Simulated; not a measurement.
Program: an electronic-structure code.

input.yaml

```yaml
crystal:
  lattice:
    - [5.69554, 0.0, 0.0]
    - [-2.84777, 4.932482, 0.0]
    - [0.0, 0.0, 17.195905]
  atoms:
    - { symbol: W, position: [0.0, 0.0, 0.0581534] }
    - { symbol: C, position: [0.33340506, 0.16626983, 0.13470417] }
    - { symbol: W, position: [0.00486693, 0.0034103, 0.2188895] }
    - { symbol: C, position: [0.32932631, 0.16421371, 0.29470779] }
    - { symbol: W, position: [0.0, 0.5, 0.0581534] }
    - { symbol: C, position: [0.32911462, 0.66693233, 0.13483409] }
    - { symbol: W, position: [0.00374822, 0.50659001, 0.22339174] }
    - { symbol: C, position: [0.3601577, 0.68408711, 0.28831199] }
    - { symbol: W, position: [0.5, 0.0, 0.0581534] }
    - { symbol: C, position: [0.83294618, 0.16836282, 0.13531494] }
    - { symbol: W, position: [0.49924835, 0.00452128, 0.22124197] }
    - { symbol: C, position: [0.84572126, 0.15139981, 0.30153091] }
    - { symbol: W, position: [0.5, 0.5, 0.0581534] }
    - { symbol: C, position: [0.83348523, 0.66439279, 0.13563898] }
    - { symbol: W, position: [0.50159934, 0.50337517, 0.22291512] }
    - { symbol: C, position: [0.84276346, 0.6869453, 0.29433196] }
    - { symbol: O, position: [0.91767982, 0.31451321, 0.35377108] }
    - { symbol: H, position: [0.83582229, 0.67332894, 0.35787085] }
    - { symbol: H, position: [0.33592671, 0.17401456, 0.35835832] }
basis:
  ecutwfc: 420.0
kpoints:
  mp_grid: { grid: [4, 4, 1] }
hamiltonian:
  xc: lda
  pseudopotentials: { kind: paw, paw: { folder: soft_1 } }
scf:
  occupations: { method: gaussian, width: 0.15 }
  lower_state_search: "off"
  max_iter: 59
neb:
  images: 5
  f_tol: 0.05
  initial_path: idpp
  max_iterations: 8
  constraints: [{ sites: [0, 4, 8, 12] }]
  final_atoms:
    - { symbol: H, position: [0.35415937, 0.17716679, 0.36077878] }
    - { symbol: H, position: [0.34199047, -0.32902265, 0.35521906] }
    - { symbol: O, position: [0.8901785, 0.4450481, 0.33646524] }
    - { symbol: C, position: [0.81481381, 0.62116773, 0.29689422] }
    - { symbol: W, position: [0.50070043, 0.49718964, 0.22037677] }
    - { symbol: C, position: [0.83695255, 0.67056994, 0.1352713] }
    - { symbol: W, position: [0.50000002, 0.50000003, 0.05815338] }
    - { symbol: C, position: [0.81483122, 0.19363289, 0.29689932] }
    - { symbol: W, position: [0.5007296, 0.00352012, 0.22036788] }
    - { symbol: C, position: [0.83697245, 0.16640184, 0.13526946] }
    - { symbol: W, position: [0.5, 0.0, 0.05815338] }
    - { symbol: C, position: [0.35605998, 0.67804219, 0.2917514] }
    - { symbol: W, position: [0.01133686, 0.50567252, 0.21823602] }
    - { symbol: C, position: [0.3342459, 0.66711842, 0.13336391] }
    - { symbol: W, position: [2.0e-08, 0.50000003, 0.05815338] }
    - { symbol: C, position: [0.34415372, 0.1721016, 0.29720698] }
    - { symbol: W, position: [0.00150364, 0.00073606, 0.22784748] }
    - { symbol: C, position: [0.32556261, 0.16277676, 0.1369922] }
    - { symbol: W, position: [0.0, 0.0, 0.05815338] }
  order_check: true
```

Launched with:

```bash
$ dft run input.yaml --threads 4 --pin off --max-ram 10240MiB --backend cpu --events-out ev --progress --plain --runs-dir out
```

What happens when this is run?

The input was rejected before any iteration.

```
Error: 15 input errors — fix all and re-run
  1. invalid value for `neb.final_atoms`: atom 0 is H but atom 0 of crystal.atoms is W — the final endpoint must list the same atoms in the same order
  2. invalid value for `neb.final_atoms`: atom 1 is H but atom 1 of crystal.atoms is C — the final endpoint must list the same atoms in the same order
  3. invalid value for `neb.final_atoms`: atom 2 is O but atom 2 of crystal.atoms is W — the final endpoint must list the same atoms in the same order
  4. invalid value for `neb.final_atoms`: atom 4 component x is constrained but differs between the endpoints (Δ = 2.860e0 Å) — what is held must be identical in both
  5. invalid value for `neb.final_atoms`: atom 4 component y is constrained but differs between the endpoints (Δ = -1.386e-2 Å) — what is held must be identical in both
  6. invalid value for `neb.final_atoms`: atom 4 component z is constrained but differs between the endpoints (Δ = 2.790e0 Å) — what is held must be identical in both
  7. invalid value for `neb.final_atoms`: atom 8 component x is constrained but differs between the endpoints (Δ = -5.869e-3 Å) — what is held must be identical in both
[...]
 13. invalid value for `neb.final_atoms`: atom 16 is W but atom 16 of crystal.atoms is O — the final endpoint must list the same atoms in the same order
 14. invalid value for `neb.final_atoms`: atom 17 is C but atom 17 of crystal.atoms is H — the final endpoint must list the same atoms in the same order
 15. invalid value for `neb.final_atoms`: atom 18 is W but atom 18 of crystal.atoms is H — the final endpoint must list the same atoms in the same order
```

Time and hardware: the LDA path search behind this (19 atoms in its input) lasted 0.02 s of wall time on 4 threads of Arm Neoverse V2. The host was shared, so the time is rough. The program was a development build.
